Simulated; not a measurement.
**ZrN4H8: single points with varied inputs**

How do the results and run time of ZrN4H8 respond when the settings are drawn wide?

The runs use an electronic-structure code, Gaussian basis; the settings change from run to run.

### Step 1. The molecule

The geometry comes from an earlier relaxation with PBE0-D4 in a triple-zeta def2 set; it is a stationary point, not always the lowest conformer. Zr takes a core potential in def2 sets; no spin-orbit term is included.

SMILES `[NH2][Zr]([NH2])([NH2])[NH2]`, 13 atoms, charge 0, spin multiplicity 1.

Atoms are counted from 1 here; the program's logs count them from 0.

Bond lengths: N1–Zr2 2.048 Å, N1–H6 1.010 Å, N1–H7 1.012 Å, Zr2–N3 2.048 Å, Zr2–N4 2.049 Å, Zr2–N5 2.048 Å, N3–H8 1.010 Å, N3–H9 1.012 Å, N4–H10 1.012 Å, N4–H11 1.010 Å, N5–H12 1.012 Å, N5–H13 1.010 Å. Angles: Zr2–N1–H6 127.4°, Zr2–N1–H7 124.0°, H6–N1–H7 108.5°, N1–Zr2–N3 109.8°, N1–Zr2–N4 108.7°, N1–Zr2–N5 109.9°, N3–Zr2–N4 109.9°, N3–Zr2–N5 108.7°, N4–Zr2–N5 109.9°, Zr2–N3–H8 127.3°, Zr2–N3–H9 124.0°, H8–N3–H9 108.4°, Zr2–N4–H10 124.0°, Zr2–N4–H11 127.3°, H10–N4–H11 108.4°, Zr2–N5–H12 124.0°, Zr2–N5–H13 127.3°, H12–N5–H13 108.4°.

As a file:

```xyz
13
charge 0, multiplicity 1
N    -1.79046    0.92277   -0.37015
Zr    0.00049    0.00022    0.00017
N    -0.26738   -1.52093    1.34566
N     0.72891   -0.74883   -1.76189
N     1.32846    1.34703    0.78665
H    -2.64997    0.82459    0.15130
H    -1.97235    1.49852   -1.18171
H    -0.26376   -2.51332    1.15716
H    -0.33908   -1.38554    2.34552
H     0.15648   -1.19684   -2.46533
H     1.66998   -0.66744   -2.11987
H     2.16005    1.08695    1.30046
H     1.23863    2.35281    0.81203
```

### Step 2. B2GP-PLYP/STO-3G

Options: atoms shaken by 0.15 Å.

Input file in.yaml:

```yaml
crystal:
  periodic: [false, false, false]
  atoms:
    - {symbol: N, position_ang: [-1.755310, 1.183968, -0.393349]}
    - {symbol: Zr, position_ang: [-0.032015, 0.047032, -0.244307]}
    - {symbol: N, position_ang: [-0.427968, -1.382481, 1.351592]}
    - {symbol: N, position_ang: [0.740531, -0.562269, -1.538823]}
    - {symbol: N, position_ang: [1.422113, 1.409945, 0.675318]}
    - {symbol: H, position_ang: [-2.840041, 0.593220, 0.100620]}
    - {symbol: H, position_ang: [-1.725079, 1.467867, -0.804104]}
    - {symbol: H, position_ang: [-0.182043, -2.733632, 0.953203]}
    - {symbol: H, position_ang: [-0.333360, -1.486121, 2.182905]}
    - {symbol: H, position_ang: [0.082824, -1.334424, -2.320331]}
    - {symbol: H, position_ang: [1.385760, -0.534624, -2.074942]}
    - {symbol: H, position_ang: [2.272001, 1.121436, 1.216660]}
    - {symbol: H, position_ang: [1.165295, 2.593006, 0.721709]}
basis:
  gaussian: {orbitals: STO-3G}
hamiltonian: {xc: {name: B2GP-PLYP}}
output: {forces: true}
```

Started as:

```sh
> dft run in.yaml --threads 2 --pin off --events-out ev --progress --plain --max-ram 22528MiB --backend cpu
```

Output:

```text
Functional definition: B2GP-PLYP
  name "B2GP-PLYP"
  cite "Karton, Tarnopolsky, Lamère, Schatz & Martin, J. Phys. Chem. A 112, 12868 (2008) doi:10.1021/jp801805p"
  cite "Becke, Phys. Rev. A 38, 3098 (1988) doi:10.1103/PhysRevA.38.3098"
  cite "Lee, Yang & Parr, Phys. Rev. B 37, 785 (1988) doi:10.1103/PhysRevB.37.785"
  parameter a = 0.65
  parameter c = 0.36
  exchange = (1 - a)*b88_x + a*exact_x
  correlation = (1 - c)*lyp_c + c*(mp2_os + mp2_ss)
717 factors; integrals over basis functions are off by at most 8.1e-5 eV
mean field evaluation 1: about -101313.2569 eV, gradient 3.6e1 eV
mean field evaluation 2: about -101313.2440 eV, gradient 3.6e1 eV
mean field evaluation 4: about -101317.6453 eV, gradient 4.3e0 eV
mean field evaluation 8: about -101317.7021 eV, gradient 5.3e-2 eV
mean field evaluation 16: about -101317.7022 eV, gradient 1.6e-5 eV
mean field -101317.70217712 eV, -3723.3568794040 hartree, gradient 4.9e-6 eV, S^2 0.000000; 0 other end points of the search recorded, 0 dependent functions left out
18 core orbitals not correlated: weight in the atoms' cores, before any rotation towards them, 0.999 or more for the frozen orbitals, at most 0.000 for the correlated occupied ones
reference -101317.70229631 eV, -3723.3568837843 hartree; 20, 20 occupied and 17, 17 virtual orbitals, 717 factors
second order -11.18639899 eV of doubles, -0.00000000 eV of singles
the calculation of the forces begins
Total energy: -101321.72939995 eV, -3723.5048771133 hartree
Atom 0 at    -1.755310     1.183968    -0.393349 Å, force   -14.369481  -111.707142   157.319201 eV/Å
Atom 1 at    -0.032015     0.047032    -0.244307 Å, force   -10.497146    10.659124    27.304621 eV/Å
Atom 2 at    -0.427968    -1.382481     1.351592 Å, force    -0.527296    -3.452871   -23.113539 eV/Å
Atom 3 at     0.740531    -0.562269    -1.538823 Å, force    -5.155376   -13.812732   -13.781419 eV/Å
Atom 4 at     1.422113     1.409945     0.675318 Å, force    -3.814244     2.305808    -2.177289 eV/Å
Atom 5 at    -2.840041     0.593220     0.100620 Å, force     5.809115     4.087002    -3.276632 eV/Å
Atom 6 at    -1.725079     1.467867    -0.804104 Å, force     8.352500   107.572347  -155.192891 eV/Å
Atom 7 at    -0.182043    -2.733632     0.953203 Å, force    -1.167363     6.385544     1.776719 eV/Å
Atom 8 at    -0.333360    -1.486121     2.182905 Å, force     2.184345    -1.704527    18.663023 eV/Å
Atom 9 at     0.082824    -1.334424    -2.320331 Å, force     1.961745     3.054501     3.704722 eV/Å
Atom 10 at     1.385760    -0.534624    -2.074942 Å, force    15.518230     0.948976   -11.634555 eV/Å
Atom 11 at     2.272001     1.121436     1.216660 Å, force     0.008684     0.793335     0.141295 eV/Å
Atom 12 at     1.165295     2.593006     0.721709 Å, force     1.696287    -5.129366     0.266743 eV/Å
Dipole moment:     0.209220    -0.387160    -0.613377 e Å
```

Wall time 7 s (2 threads of AMD EPYC 7R13, shared host).

Largest force 193.479 eV/Å, dipole 3.63 D.

### Step 3. wB97/cc-pVTZ-DK

Options: unrestricted orbitals.

Input file in.yaml:

```yaml
crystal:
  periodic: [false, false, false]
  atoms:
    - {symbol: N, position_ang: [-1.790460, 0.922770, -0.370149]}
    - {symbol: Zr, position_ang: [0.000488, 0.000225, 0.000171]}
    - {symbol: N, position_ang: [-0.267385, -1.520927, 1.345659]}
    - {symbol: N, position_ang: [0.728909, -0.748832, -1.761888]}
    - {symbol: N, position_ang: [1.328463, 1.347035, 0.786649]}
    - {symbol: H, position_ang: [-2.649973, 0.824588, 0.151298]}
    - {symbol: H, position_ang: [-1.972348, 1.498521, -1.181710]}
    - {symbol: H, position_ang: [-0.263763, -2.513317, 1.157164]}
    - {symbol: H, position_ang: [-0.339077, -1.385542, 2.345523]}
    - {symbol: H, position_ang: [0.156484, -1.196835, -2.465328]}
    - {symbol: H, position_ang: [1.669977, -0.667436, -2.119874]}
    - {symbol: H, position_ang: [2.160051, 1.086953, 1.300465]}
    - {symbol: H, position_ang: [1.238635, 2.352808, 0.812029]}
basis:
  gaussian: {orbitals: cc-pVTZ-DK}
magnetization: {spin_polarized: true, initial_magnetization: 0}
hamiltonian: {xc: {name: wB97}}
output: {forces: true}
```

Started as:

```sh
> dft run in.yaml --threads 2 --pin off --events-out ev --progress --plain --max-ram 22528MiB --backend cuda --devices 0, --max-vram 18GiB
```

Output:

```text
Functional definition: wB97
  name "wB97"
  cite "Chai & Head-Gordon, J. Chem. Phys. 128, 084106 (2008) doi:10.1063/1.2834918"
  cite "Becke, J. Chem. Phys. 107, 8554 (1997) doi:10.1063/1.475007"
  parameter omega = 0.4/bohr
  parameter cx1 = 1.13116
  parameter cx2 = -2.74915
  parameter cx3 = 12.0900
  parameter cx4 = -5.71642
  parameter css1 = -2.55352
  parameter css2 = 11.8926
  parameter css3 = -26.9452
  parameter css4 = 17.0927
  parameter cos1 = 3.99051
  parameter cos2 = -17.0066
  parameter cos3 = 1.07292
  parameter cos4 = 8.88211
  # The coefficients of nought are those of the uniform gas.
  exchange = spin_sum(e_x_unif_sr(omega)*poly(b97_u_x, 1, cx1, cx2, cx3, cx4)) + exact_x_lr(omega)
  correlation = spin_sum(e_c_pw_same_spin*poly(b97_u_same, 1, css1, css2, css3, css4))
      + integral(e_c_pw_opposite_spin*poly(b97_u_opposite, 1, cos1, cos2, cos3, cos4))
1732 factors; their error is unknown
522 factors; integrals over basis functions are off by at most 9.3e-5 eV
mean field evaluation 1: about -104005.6583 eV, gradient 6.9e1 eV
mean field evaluation 2: about -104003.3694 eV, gradient 7.3e1 eV
mean field evaluation 4: about -104023.3743 eV, gradient 1.6e0 eV
mean field evaluation 8: about -104023.3899 eV, gradient 4.7e-2 eV
mean field evaluation 16: about -104023.3674 eV, gradient 5.8e-5 eV
mean field -104023.36737724 eV, -3822.7882415426 hartree, gradient 5.7e-5 eV, S^2 0.000000; 0 other end points of the search recorded, 0 dependent functions left out
the calculation of the forces begins
reference -104023.36735363 eV, -3822.7882406751 hartree; 38, 38 occupied and 271, 271 virtual orbitals, 1732 factors
Total energy: -104023.36735363 eV, -3822.7882406751 hartree
Relativity: scalar
Atom 0 at    -1.790460     0.922770    -0.370149 Å, force    -0.081609     0.026889    -0.049318 eV/Å
Atom 1 at     0.000488     0.000225     0.000171 Å, force    -0.001659    -0.001576    -0.001687 eV/Å
Atom 2 at    -0.267385    -1.520927     1.345659 Å, force     0.017535    -0.059573     0.079972 eV/Å
Atom 3 at     0.728909    -0.748832    -1.761888 Å, force     0.009886    -0.014413    -0.097158 eV/Å
Atom 4 at     1.328463     1.347035     0.786649 Å, force     0.056482     0.045609     0.067929 eV/Å
Atom 5 at    -2.649973     0.824588     0.151298 Å, force     0.003872     0.019913    -0.017154 eV/Å
Atom 6 at    -1.972348     1.498521    -1.181710 Å, force    -0.020486    -0.001541     0.024060 eV/Å
Atom 7 at    -0.263763    -2.513317     1.157164 Å, force    -0.008884     0.010564     0.022478 eV/Å
Atom 8 at    -0.339077    -1.385542     2.345523 Å, force    -0.006708    -0.026605    -0.013932 eV/Å
Atom 9 at     0.156484    -1.196835    -2.465328 Å, force     0.031891     0.000046    -0.001100 eV/Å
Atom 10 at     1.669977    -0.667436    -2.119874 Å, force    -0.018648    -0.017524    -0.010138 eV/Å
Atom 11 at     2.160051     1.086953     1.300465 Å, force    -0.005101     0.029299    -0.008942 eV/Å
Atom 12 at     1.238635     2.352808     0.812029 Å, force     0.023428    -0.011087     0.004991 eV/Å
Dipole moment:     0.000985     0.000383    -0.000049 e Å
```

Run time: 12 s. Hardware: 1 × H100 (card shared with other runs) with 2 threads of AMD EPYC 7R13, shared host; peak host memory 1.1 GiB.

Largest force 0.101 eV/Å, dipole 0.01 D, ⟨S²⟩ 0.000.

### Step 4. B3LYP5/def2-TZVPD

Set apart from the defaults: charge -1, multiplicity 2, atoms shaken by 0.15 Å.

Input file in.yaml:

```yaml
crystal:
  periodic: [false, false, false]
  atoms:
    - {symbol: N, position_ang: [-1.514298, 0.917717, -0.161648]}
    - {symbol: Zr, position_ang: [0.205094, 0.112310, -0.218640]}
    - {symbol: N, position_ang: [-0.149312, -1.585889, 1.297192]}
    - {symbol: N, position_ang: [0.712662, -0.888714, -1.936486]}
    - {symbol: N, position_ang: [1.029300, 1.144905, 0.722649]}
    - {symbol: H, position_ang: [-2.754321, 0.914621, -0.064750]}
    - {symbol: H, position_ang: [-2.000291, 1.446587, -1.301255]}
    - {symbol: H, position_ang: [-0.319636, -2.337878, 1.160733]}
    - {symbol: H, position_ang: [-0.376177, -1.382661, 2.686450]}
    - {symbol: H, position_ang: [0.259090, -1.085886, -2.762955]}
    - {symbol: H, position_ang: [1.596425, -0.374531, -2.201580]}
    - {symbol: H, position_ang: [2.133464, 1.220228, 1.477739]}
    - {symbol: H, position_ang: [1.098579, 2.355723, 0.720236]}
basis:
  gaussian: {orbitals: def2-TZVPD}
total_charge: -1
magnetization: {spin_polarized: true, initial_magnetization: 1}
hamiltonian: {xc: {name: B3LYP5}}
output: {forces: true}
```

Started as:

```sh
> dft run in.yaml --threads 2 --pin off --events-out ev --progress --plain --max-ram 22528MiB --backend cpu
```

Output:

```text
Functional definition: B3LYP5
  name "B3LYP5"
  cite "Stephens, Devlin, Chabalowski & Frisch, J. Phys. Chem. 98, 11623 (1994) doi:10.1021/j100096a001"
  cite "Becke, Phys. Rev. A 38, 3098 (1988) doi:10.1103/PhysRevA.38.3098"
  cite "Lee, Yang & Parr, Phys. Rev. B 37, 785 (1988) doi:10.1103/PhysRevB.37.785"
  cite "Vosko, Wilk & Nusair, Can. J. Phys. 58, 1200 (1980) doi:10.1139/p80-159"
  parameter a0 = 0.2
  parameter ax = 0.72
  parameter ac = 0.81
  exchange = (1 - a0 - ax)*slater_x + ax*b88_x + a0*exact_x
  correlation = (1 - ac)*vwn5_c + ac*lyp_c
1479 factors; their error is unknown
mean field evaluation 1: about -7335.9883 eV, gradient 7.8e1 eV
mean field evaluation 2: about -7105.6774 eV, gradient 1.8e2 eV
mean field evaluation 4: about -7358.7967 eV, gradient 2.1e1 eV
mean field evaluation 8: about -7361.0120 eV, gradient 1.4e0 eV
mean field evaluation 16: about -7361.0443 eV, gradient 1.0e-1 eV
mean field evaluation 32: about -7361.0445 eV, gradient 5.0e-5 eV
mean field evaluation 64: about -7360.9945 eV, gradient 1.1e0 eV
mean field -7361.04447504 eV, -270.5133949627 hartree, gradient 1.3e-5 eV, S^2 0.752915; 10 other end points of the search recorded, 0 dependent functions left out
the calculation of the forces begins
reference -7361.04479223 eV, -270.5134066192 hartree; 25, 24 occupied and 235, 236 virtual orbitals, 1479 factors
Total energy: -7361.04479223 eV, -270.5134066192 hartree
Atom 0 at    -1.514298     0.917717    -0.161648 Å, force   -11.858766     4.361546    -4.067951 eV/Å
Atom 1 at     0.205094     0.112310    -0.218640 Å, force    -8.225865   -15.869738    -6.343936 eV/Å
Atom 2 at    -0.149312    -1.585889     1.297192 Å, force     4.597475    23.543299     7.467238 eV/Å
Atom 3 at     0.712662    -0.888714    -1.936486 Å, force     3.261896     1.308723     0.243510 eV/Å
Atom 4 at     1.029300     1.144905     0.722649 Å, force    12.673751    17.995924    11.100459 eV/Å
Atom 5 at    -2.754321     0.914621    -0.064750 Å, force     4.767677    -0.532121     0.769849 eV/Å
Atom 6 at    -2.000291     1.446587    -1.301255 Å, force     2.675626    -1.559898     2.966905 eV/Å
Atom 7 at    -0.319636    -2.337878     1.160733 Å, force    -5.016579   -21.585273    -3.518302 eV/Å
Atom 8 at    -0.376177    -1.382661     2.686450 Å, force     0.890820    -0.806556    -5.186299 eV/Å
Atom 9 at     0.259090    -1.085886    -2.762955 Å, force    -1.194899    -0.656871    -2.268313 eV/Å
Atom 10 at     1.596425    -0.374531    -2.201580 Å, force    -0.566978    -0.916929    -0.214527 eV/Å
Atom 11 at     2.133464     1.220228     1.477739 Å, force    -1.380751    -0.807380    -0.995221 eV/Å
Atom 12 at     1.098579     2.355723     0.720236 Å, force    -0.623408    -4.474726     0.046590 eV/Å
Dipole moment:    -0.663517     0.166054    -0.646721 e Å
```

Wall time 89 s (2 threads of AMD EPYC 7R13, shared host); peak memory 1.4 GiB.

Largest force 25.123 eV/Å, ⟨S²⟩ 0.753.

### Step 5. CAM-B3LYP/def2-mTZVPP

Set apart from the defaults: D3(BJ) dispersion, high accuracy.

Input file in.yaml:

```yaml
crystal:
  periodic: [false, false, false]
  atoms:
    - {symbol: N, position_ang: [-1.790460, 0.922770, -0.370149]}
    - {symbol: Zr, position_ang: [0.000488, 0.000225, 0.000171]}
    - {symbol: N, position_ang: [-0.267385, -1.520927, 1.345659]}
    - {symbol: N, position_ang: [0.728909, -0.748832, -1.761888]}
    - {symbol: N, position_ang: [1.328463, 1.347035, 0.786649]}
    - {symbol: H, position_ang: [-2.649973, 0.824588, 0.151298]}
    - {symbol: H, position_ang: [-1.972348, 1.498521, -1.181710]}
    - {symbol: H, position_ang: [-0.263763, -2.513317, 1.157164]}
    - {symbol: H, position_ang: [-0.339077, -1.385542, 2.345523]}
    - {symbol: H, position_ang: [0.156484, -1.196835, -2.465328]}
    - {symbol: H, position_ang: [1.669977, -0.667436, -2.119874]}
    - {symbol: H, position_ang: [2.160051, 1.086953, 1.300465]}
    - {symbol: H, position_ang: [1.238635, 2.352808, 0.812029]}
basis:
  gaussian: {orbitals: def2-mTZVPP}
hamiltonian: {xc: {name: CAM-B3LYP}, dispersion: d3bj}
accuracy: high
output: {forces: true}
```

Launched as before.

Output:

```text
Functional definition: CAM-B3LYP
  name "CAM-B3LYP"
  cite "Yanai, Tew & Handy, Chem. Phys. Lett. 393, 51 (2004) doi:10.1016/j.cplett.2004.06.011"
  cite "Iikura, Tsuneda, Yanai & Hirao, J. Chem. Phys. 115, 3540 (2001) doi:10.1063/1.1383587"
  cite "Becke, Phys. Rev. A 38, 3098 (1988) doi:10.1103/PhysRevA.38.3098"
  cite "Lee, Yang & Parr, Phys. Rev. B 37, 785 (1988) doi:10.1103/PhysRevB.37.785"
  cite "Vosko, Wilk & Nusair, Can. J. Phys. 58, 1200 (1980) doi:10.1139/p80-159"
  parameter alpha = 0.19
  parameter beta = 0.46
  parameter omega = 0.33/bohr
  parameter ac = 0.81
  # Exact exchange under (alpha + beta erf(omega r))/r, Becke's under what is left of 1/r.
  exchange = (1 - alpha - beta)*b88_x + beta*b88_x_sr(omega) + alpha*exact_x + beta*exact_x_lr(omega)
  correlation = (1 - ac)*vwn5_c + ac*lyp_c
3572 factors; integrals over basis functions are off by at most 3.3e-8 eV
695 factors; integrals over basis functions are off by at most 1.7e-9 eV
mean field evaluation 1: about -7351.7375 eV, gradient 1.1e2 eV
mean field evaluation 2: about -7330.6926 eV, gradient 1.4e2 eV
mean field evaluation 4: about -7373.4619 eV, gradient 4.0e0 eV
mean field evaluation 8: about -7373.6129 eV, gradient 6.9e-2 eV
mean field evaluation 16: about -7373.6129 eV, gradient 2.9e-5 eV
mean field -7373.61289453 eV, -270.9752758597 hartree, gradient 4.8e-8 eV, S^2 0.000000; 0 other end points of the search recorded, 0 dependent functions left out
the calculation of the forces begins
reference -7373.61292372 eV, -270.9752769322 hartree; 24, 24 occupied and 145, 145 virtual orbitals, 3572 factors
Total energy: -7373.84408511 eV, -270.9837719566 hartree
Atom 0 at    -1.790460     0.922770    -0.370149 Å, force    -0.246020     0.127355    -0.064915 eV/Å
Atom 1 at     0.000488     0.000225     0.000171 Å, force    -0.000909    -0.001216    -0.001594 eV/Å
Atom 2 at    -0.267385    -1.520927     1.345659 Å, force    -0.029586    -0.206166     0.196802 eV/Å
Atom 3 at     0.728909    -0.748832    -1.761888 Å, force     0.089677    -0.100645    -0.249979 eV/Å
Atom 4 at     1.328463     1.347035     0.786649 Å, force     0.186652     0.178036     0.120108 eV/Å
Atom 5 at    -2.649973     0.824588     0.151298 Å, force    -0.013534    -0.003923     0.014828 eV/Å
Atom 6 at    -1.972348     1.498521    -1.181710 Å, force    -0.002458     0.010698    -0.016179 eV/Å
Atom 7 at    -0.263763    -2.513317     1.157164 Å, force    -0.000550    -0.017570    -0.009618 eV/Å
Atom 8 at    -0.339077    -1.385542     2.345523 Å, force    -0.001357     0.005153     0.018513 eV/Å
Atom 9 at     0.156484    -1.196835    -2.465328 Å, force    -0.011485    -0.008069    -0.012301 eV/Å
Atom 10 at     1.669977    -0.667436    -2.119874 Å, force     0.018976     0.002459    -0.001797 eV/Å
Atom 11 at     2.160051     1.086953     1.300465 Å, force     0.015923    -0.006468     0.009864 eV/Å
Atom 12 at     1.238635     2.352808     0.812029 Å, force    -0.005328     0.020355    -0.003733 eV/Å
Dipole moment:     0.000843     0.000340    -0.000017 e Å
```

Run time: 22 s. Hardware: 2 threads of AMD EPYC 7R13, shared host; peak memory 1.1 GiB.

Largest force 0.287 eV/Å, dipole 0.00 D.

### Step 6. PBE/STO-3G

This run has unrestricted orbitals, D3(BJ) with three-body dispersion.

in.yaml, as its differences from that of step 5:

```diff
@@ -17,5 +17,4 @@
 basis:
-  gaussian: {orbitals: def2-mTZVPP}
-hamiltonian: {xc: {name: CAM-B3LYP}, dispersion: d3bj}
-accuracy: high
-output: {forces: true}
+  gaussian: {orbitals: STO-3G}
+magnetization: {spin_polarized: true, initial_magnetization: 0}
+hamiltonian: {xc: {name: PBE}, dispersion: d3bjatm}
```

Same command.

Output:

```text
Functional definition: PBE
  name "PBE"
  cite "Perdew, Burke & Ernzerhof, Phys. Rev. Lett. 77, 3865 (1996) doi:10.1103/PhysRevLett.77.3865"
  parent pbe
  parameter kappa = 0.804
  parameter beta = 0.06672455060314922
  exchange = pbe_x(kappa = kappa, mu = beta*pi^2/3)
  correlation = pbe_c(beta = beta)
709 factors; integrals over basis functions are off by at most 1.1e-4 eV
mean field evaluation 1: about -101364.3122 eV, gradient 2.2e1 eV
mean field evaluation 2: about -101357.5887 eV, gradient 4.2e1 eV
mean field evaluation 4: about -101367.0667 eV, gradient 8.4e-1 eV
mean field evaluation 8: about -101366.9409 eV, gradient 8.7e-3 eV
mean field -101366.94091161 eV, -3725.1663695213 hartree, gradient 3.0e-6 eV, S^2 0.000000; 0 other end points of the search recorded, 0 dependent functions left out
reference -101366.94094545 eV, -3725.1663707651 hartree; 38, 38 occupied and 17, 17 virtual orbitals, 709 factors
Total energy: -101367.19552607 eV, -3725.1757264300 hartree
```

Wall time 2.9 s (2 threads of AMD EPYC 7R13, shared host).

⟨S²⟩ 0.000.

### Step 7. B2GP-PLYP/STO-3G

Set apart from the defaults: unrestricted orbitals, a point charge of 0.50 e beside it, the search for lower states set to full.

in.yaml, as its differences from that of step 6:

```diff
@@ -17,4 +17,5 @@
 basis:
-  gaussian: {orbitals: STO-3G}
+  gaussian: {orbitals: STO-3G, point_charges: [{charge: 0.50, position_ang: [6.366, -0.741, 0.781]}]}
 magnetization: {spin_polarized: true, initial_magnetization: 0}
-hamiltonian: {xc: {name: PBE}, dispersion: d3bjatm}
+hamiltonian: {xc: {name: B2GP-PLYP}}
+scf: {lower_state_search: full}
```

Launched as before.

Output:

```text
Functional definition: B2GP-PLYP
  name "B2GP-PLYP"
  cite "Karton, Tarnopolsky, Lamère, Schatz & Martin, J. Phys. Chem. A 112, 12868 (2008) doi:10.1021/jp801805p"
  cite "Becke, Phys. Rev. A 38, 3098 (1988) doi:10.1103/PhysRevA.38.3098"
  cite "Lee, Yang & Parr, Phys. Rev. B 37, 785 (1988) doi:10.1103/PhysRevB.37.785"
  parameter a = 0.65
  parameter c = 0.36
  exchange = (1 - a)*b88_x + a*exact_x
  correlation = (1 - c)*lyp_c + c*(mp2_os + mp2_ss)
709 factors; integrals over basis functions are off by at most 1.1e-4 eV
mean field evaluation 1: about -101356.2848 eV, gradient 2.1e1 eV
mean field evaluation 2: about -101356.3029 eV, gradient 2.1e1 eV
mean field evaluation 4: about -101358.8214 eV, gradient 2.0e0 eV
mean field evaluation 8: about -101358.8457 eV, gradient 3.7e-2 eV
mean field evaluation 16: about -101358.8457 eV, gradient 1.3e-6 eV
mean field evaluation 32: about -101358.8457 eV, gradient 3.7e-2 eV
mean field evaluation 64: about -101358.8457 eV, gradient 5.3e-6 eV
mean field evaluation 96: about -101358.8457 eV, gradient 4.8e-3 eV
mean field -101358.84569495 eV, -3724.8688757961 hartree, gradient 1.3e-6 eV, S^2 0.000000; 5 other end points of the search recorded, 0 dependent functions left out
18 core orbitals not correlated: weight in the atoms' cores, before any rotation towards them, 0.999 or more for the frozen orbitals, at most 0.000 for the correlated occupied ones
reference -101358.84581651 eV, -3724.8688802636 hartree; 20, 20 occupied and 17, 17 virtual orbitals, 709 factors
second order -10.13188713 eV of doubles, -0.00000000 eV of singles
Total energy: -101362.49329588 eV, -3725.0029226580 hartree
```

It took 13 s on 2 threads of AMD EPYC 7R13, shared host.

⟨S²⟩ 0.000.

[end of part 1 of 2]
